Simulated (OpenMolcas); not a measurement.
# Mn³⁺ among point charges: CASSCF and CASPT2 levels and susceptibility, part 2 of 2

Aim: the splitting of the states of Mn³⁺ in the field of 6 point charges, its lowest levels with spin-orbit coupling and its magnetic susceptibility.

OpenMolcas 26.06; ANO-RCC-VTZP, DKH2, active space 4 electrons in 5 orbitals (3d), orbitals: per spin and parity. Surroundings: 6 point charges of -1 e arranged as a trigonal prism (D3h), 1.7 Å from the ion, with a polar angle of 55.0° against the regular 49.1°. Earlier steps stand in the parts before.

## 7. CASPT2: IPEA 0.25, imaginary shift 0.1 (closed shells correlated: 3s 3p)

Contents of a.inp:

```
>>> COPY JOB001 $Project.JobIph
&CASPT2
Multistate=5 1 2 3 4 5
NoMult
Frozen=5
IPEA=0.25
Imaginary=0.1
MaxIter=60
WThr=0.0 0.3 0.05
PrWF=0.5
NoMix
>>> COPY JOB002 $Project.JobIph
&CASPT2
Multistate=45 1 2 3 4 5 6 7 8 9 10 11 12 13 14 15 16 17 18 19 20 21 22
23 24 25 26 27 28 29 30 31 32 33 34 35 36 37 38 39 40 41 42 43 44 45
NoMult
Frozen=5
IPEA=0.25
Imaginary=0.1
MaxIter=60
WThr=0.0 0.3 0.05
PrWF=0.5
NoMix
>>> COPY JOB003 $Project.JobIph
&CASPT2
Multistate=50 1 2 3 4 5 6 7 8 9 10 11 12 13 14 15 16 17 18 19 20 21 22
23 24 25 26 27 28 29 30 31 32 33 34 35 36 37 38 39 40 41 42 43 44 45 46
47 48 49 50
NoMult
Frozen=5
IPEA=0.25
Imaginary=0.1
MaxIter=60
WThr=0.0 0.3 0.05
PrWF=0.5
NoMix
```

Command:

```bash
OMP_NUM_THREADS=1 MOLCAS_MEM=1689 MOLCAS_PROJECT=a pymolcas a.inp > a.log
```

The log of the run:

```text
Orbital specifications:
      -----------------------

      Symmetry species                           1
                                                 a
      Frozen orbitals                            5
      Inactive orbitals                          4
      Active orbitals                            5
      Secondary orbitals                        45
      Deleted orbitals                           0
      Number of basis functions                 59
Type of calculation                        SS-CASPT2
      Fock operator                              state-specific
      IPEA shift                                 0.25
      Real shift                                 0.00
      Imaginary shift                            0.10
      The input orbitals will be transformed to quasi-canonical
Reference energy:       -1161.0215314044
      E2 (Non-variational):      -0.3689885268
      Shift correction:          -0.0000730472
      E2 (Variational):          -0.3690615740
      Total energy:           -1161.3905929784
      Residual norm:              0.0000009235
      Reference weight:           0.95600
      Contributions to the CASPT2 correlation energy
      Active & Virtual Only:         -0.0447633105
      One Inactive Excited:          -0.1858012698
      Two Inactive Excited:          -0.1384239465
Reference energy:       -1161.0215314035
      E2 (Non-variational):      -0.3689886885
      Shift correction:          -0.0000730596
      E2 (Variational):          -0.3690617481
      Total energy:           -1161.3905931515
      Residual norm:              0.0000009245
      Reference weight:           0.95600
      Contributions to the CASPT2 correlation energy
      Active & Virtual Only:         -0.0447633916
      One Inactive Excited:          -0.1858013375
      Two Inactive Excited:          -0.1384239594
::    CASPT2 Root  1     Total energy:  -1161.39059298
::    CASPT2 Root  2     Total energy:  -1161.39059315
::    CASPT2 Root  3     Total energy:  -1161.38534660
::    CASPT2 Root  4     Total energy:  -1161.38455942
::    CASPT2 Root  5     Total energy:  -1161.37837577
Orbital specifications:
      -----------------------

      Symmetry species                           1
                                                 a
      Frozen orbitals                            5
      Inactive orbitals                          4
      Active orbitals                            5
      Secondary orbitals                        45
      Deleted orbitals                           0
      Number of basis functions                 59
Type of calculation                        SS-CASPT2
      Fock operator                              state-specific
      IPEA shift                                 0.25
      Real shift                                 0.00
      Imaginary shift                            0.10
      The input orbitals will be transformed to quasi-canonical
Reference energy:       -1160.9210626649
      E2 (Non-variational):      -0.3755053765
      Shift correction:          -0.0000994547
      E2 (Variational):          -0.3756048312
      Total energy:           -1161.2966674962
      Residual norm:              0.0000001701
      Reference weight:           0.95446
      Contributions to the CASPT2 correlation energy
      Active & Virtual Only:         -0.0499632743
      One Inactive Excited:          -0.1885650126
      Two Inactive Excited:          -0.1369770896
Reference energy:       -1160.9160094698
      E2 (Non-variational):      -0.3786551270
      Shift correction:          -0.0000982278
      E2 (Variational):          -0.3787533548
      Total energy:           -1161.2947628246
      Residual norm:              0.0000006652
      Reference weight:           0.95338
      Contributions to the CASPT2 correlation energy
      Active & Virtual Only:         -0.0498789063
      One Inactive Excited:          -0.1937460659
      Two Inactive Excited:          -0.1350301548
::    CASPT2 Root  1     Total energy:  -1161.29666750
::    CASPT2 Root  2     Total energy:  -1161.29476282
::    CASPT2 Root  3     Total energy:  -1161.29480843
::    CASPT2 Root  4     Total energy:  -1161.29539308
::    CASPT2 Root  5     Total energy:  -1161.29539147
::    CASPT2 Root  6     Total energy:  -1161.29315218
::    CASPT2 Root  7     Total energy:  -1161.29312210
::    CASPT2 Root  8     Total energy:  -1161.28957299
::    CASPT2 Root  9     Total energy:  -1161.28972707
::    CASPT2 Root 10     Total energy:  -1161.28508736
::    CASPT2 Root 11     Total energy:  -1161.28523071
::    CASPT2 Root 12     Total energy:  -1161.29080257
::    CASPT2 Root 13     Total energy:  -1161.29080358
::    CASPT2 Root 14     Total energy:  -1161.28618995
::    CASPT2 Root 15     Total energy:  -1161.28129916
::    CASPT2 Root 16     Total energy:  -1161.28129816
::    CASPT2 Root 17     Total energy:  -1161.27989020
::    CASPT2 Root 18     Total energy:  -1161.27997778
::    CASPT2 Root 19     Total energy:  -1161.27906876
::    CASPT2 Root 20     Total energy:  -1161.27926043
::    CASPT2 Root 21     Total energy:  -1161.27981843
::    CASPT2 Root 22     Total energy:  -1161.27370441
::    CASPT2 Root 23     Total energy:  -1161.27378635
::    CASPT2 Root 24     Total energy:  -1161.27275448
::    CASPT2 Root 25     Total energy:  -1161.27284554
::    CASPT2 Root 26     Total energy:  -1161.26623473
::    CASPT2 Root 27     Total energy:  -1161.26631635
::    CASPT2 Root 28     Total energy:  -1161.26493179
::    CASPT2 Root 29     Total energy:  -1161.26170309
::    CASPT2 Root 30     Total energy:  -1161.26170562
Orbital specifications:
      -----------------------

      Symmetry species                           1
                                                 a
      Frozen orbitals                            5
      Inactive orbitals                          4
      Active orbitals                            5
      Secondary orbitals                        45
      Deleted orbitals                           0
      Number of basis functions                 59
Type of calculation                        SS-CASPT2
      Fock operator                              state-specific
      IPEA shift                                 0.25
      Real shift                                 0.00
      Imaginary shift                            0.10
      The input orbitals will be transformed to quasi-canonical
Reference energy:       -1160.8711202557
      E2 (Non-variational):      -0.3794937913
      Shift correction:          -0.0000845271
      E2 (Variational):          -0.3795783184
      Total energy:           -1161.2506985741
      Residual norm:              0.0000004526
      Reference weight:           0.95437
      Contributions to the CASPT2 correlation energy
      Active & Virtual Only:         -0.0508423461
      One Inactive Excited:          -0.1944703565
      Two Inactive Excited:          -0.1341810887
Reference energy:       -1160.8711202557
      E2 (Non-variational):      -0.3793959805
      Shift correction:          -0.0000844383
      E2 (Variational):          -0.3794804188
      Total energy:           -1161.2506006745
      Residual norm:              0.0000004542
      Reference weight:           0.95441
      Contributions to the CASPT2 correlation energy
      Active & Virtual Only:         -0.0507376633
      One Inactive Excited:          -0.1944770532
      Two Inactive Excited:          -0.1341812640
::    CASPT2 Root  1     Total energy:  -1161.25069857
::    CASPT2 Root  2     Total energy:  -1161.25060067
::    CASPT2 Root  3     Total energy:  -1161.24797384
::    CASPT2 Root  4     Total energy:  -1161.24793483
::    CASPT2 Root  5     Total energy:  -1161.25186200
::    CASPT2 Root  6     Total energy:  -1161.24732540
::    CASPT2 Root  7     Total energy:  -1161.24732522
::    CASPT2 Root  8     Total energy:  -1161.24778224
::    CASPT2 Root  9     Total energy:  -1161.24778097
::    CASPT2 Root 10     Total energy:  -1161.24031836
::    CASPT2 Root 11     Total energy:  -1161.24038707
::    CASPT2 Root 12     Total energy:  -1161.23232876
::    CASPT2 Root 13     Total energy:  -1161.23255607
::    CASPT2 Root 14     Total energy:  -1161.24192468
::    CASPT2 Root 15     Total energy:  -1161.24183030
::    CASPT2 Root 16     Total energy:  -1161.23768998
::    CASPT2 Root 17     Total energy:  -1161.23769065
::    CASPT2 Root 18     Total energy:  -1161.23347537
::    CASPT2 Root 19     Total energy:  -1161.23912603
::    CASPT2 Root 20     Total energy:  -1161.23898732
::    CASPT2 Root 21     Total energy:  -1161.23193976
::    CASPT2 Root 22     Total energy:  -1161.23182717
::    CASPT2 Root 23     Total energy:  -1161.22786785
::    CASPT2 Root 24     Total energy:  -1161.21034238
::    CASPT2 Root 25     Total energy:  -1161.21034185
::    CASPT2 Root 26     Total energy:  -1161.20282922
::    CASPT2 Root 27     Total energy:  -1161.20281939
::    CASPT2 Root 28     Total energy:  -1161.19329080
::    CASPT2 Root 29     Total energy:  -1161.18114535
::    CASPT2 Root 30     Total energy:  -1161.18106070
```

Time for this run: 25 s (1 thread of AMD EPYC 7R13 (Zen 3), shared host).

SS-CASPT2: lowest energy less the reference's lowest, -0.3691 hartree; reference weights 0.938 to 0.956.

States without spin-orbit coupling:

```csv
state,degeneracy,E (cm-1),free-ion L (%)
5E,2,0,D (100)
5E,2,1238,D (100)
5A1,1,2681,D (100)
3A2,1,20614,H (76)
3E,2,20894,H (100)
3E,2,21027,H (92)
3A2,1,21386,H (72)
3A1,1,21392,H (72)
3E,2,21901,P (68)
3E,2,22154,H (96)
3A2,1,22914,P (44)
3E,2,23140,H (99)
3E,2,23987,F (64)
3A1,1,24277,F (43)
3A2,1,24296,F (44)
3A2,1,24312,F (55)
3E,2,24456,F (86)
3A2,1,25636,G (65)
3A1,1,25654,G (63)
3E,2,25853,G (88)
3E,2,27285,G (99)
3A1,1,27579,G (100)
3E,2,28288,G (79)
1A1,1,30448,G (67)
```

With spin-orbit coupling:

| E (cm-1) | Degeneracy | Label | 2S+1 | g |
| --- | --- | --- | --- | --- |
| 0 | 2 | E | 5 | 0.00 0.00 5.83 |
| 17 | 1 | A1 | 5 |  |
| 83 | 1 | A2 | 5 |  |
| 140 | 2 | E | 5 | 0.00 0.00 2.10 |
| 240 | 2 | E | 5 | 0.00 0.00 5.95 |
| 380 | 2 |  | 5 | 0.00 0.00 9.97 |
| 1110 | 1 | A1 | 5 |  |
| 1110 | 1 | A2 | 5 |  |
| 1310 | 2 | E | 5 | 0.00 0.00 0.07 |
| 1500 | 2 | E | 5 | 0.00 0.00 4.06 |
| 1670 | 2 |  | 5 | 0.00 0.00 8.04 |
| 1820 | 2 | E | 5 | 0.00 0.00 12.00 |
| 2920 | 2 | E | 5 | 0.00 0.00 7.99 |
| 2940 | 2 | E | 5 | 0.00 0.00 3.99 |
| 2950 | 1 | A1 | 5 |  |
| 20540 | 1 | A1 | 3 |  |
| 20740 | 2 | E | 3 | 0.00 0.00 3.71 |
| 20880 | 2 | E | 3 | 0.00 0.00 5.99 |
| 21100 | 2 | E | 3 | 0.00 0.00 9.96 |
| 21130 | 1 | A2 | 3 |  |
| 21260 | 2 | E | 3 | 0.00 0.00 2.18 |
| 21270 | 2 | E | 3 | 0.00 0.00 5.87 |
| 21290 | 1 | A1 | 3 |  |
| 21300 | 1 | A2 | 3 |  |

Powder χT (cm³ K/mol): 1.15 at 2 K, 1.29 at 5 K, 1.43 at 10 K, 1.54 at 20 K, 1.68 at 50 K, 1.87 at 100 K, 2.03 at 150 K, 2.16 at 200 K, 2.27 at 250 K, 2.35 at 300 K.

## 8. The methods side by side

A. CASSCF
B. SS-CASPT2, IPEA 0.25, imaginary shift 0.1 (closed shells correlated: 3s 3p)

```csv
method,ground state,first state of that spin (cm-1),first gap with spin-orbit (cm-1),χT at 300 K
A,5E,5E 1251,18.3,2.35
B,5E,5E 1238,17.5,2.35
```

## 9. What came out

What follows sums up all 2 parts.

| quantity | value |
| --- | --- |
| method | SS-CASPT2, IPEA 0.25, imaginary shift 0.1 (closed shells correlated: 3s 3p) |
| spin-free ground state | 5E, 2-fold in its orbital part |
| first state of the same spin within the active space | 5E at 1240 cm⁻¹ |
| lowest level | 2-fold E, g = 0.00, 0.00, 5.83 |
| next level | 17.5 cm⁻¹ |
| χT at 300 K | 2.35 cm³ K/mol |
| effective moment at 300 K | 4.34 μB |

Cost by method:

```csv
method,time of its own steps,time with the reference
A. CASSCF,33 s,33 s
"B. SS-CASPT2, IPEA 0.25, imaginary shift 0.1, +3s 3p",25 s,58 s
```

Times are of one thread on a shared host.

The spin-free ground state (5E) comes to 100 % from free-ion D terms and keeps the highest spin of the shell. χT at 300 K is 2.35, against 3.01 cm³ K/mol for the spin alone, so spin-orbit coupling lowers it. An active space of the d shell alone favours high spin; real ions in strong fields can be low spin. CASPT2 does not keep the components of a term degenerate, and the means are used. The field of point charges can differ much from that of real complexes. With metal d orbitals alone active, the gaps between spin states are rough; where two lie within a few thousand cm-1, their order is open. Point charges carry no covalency, so the field is a model and not that of real ligands.
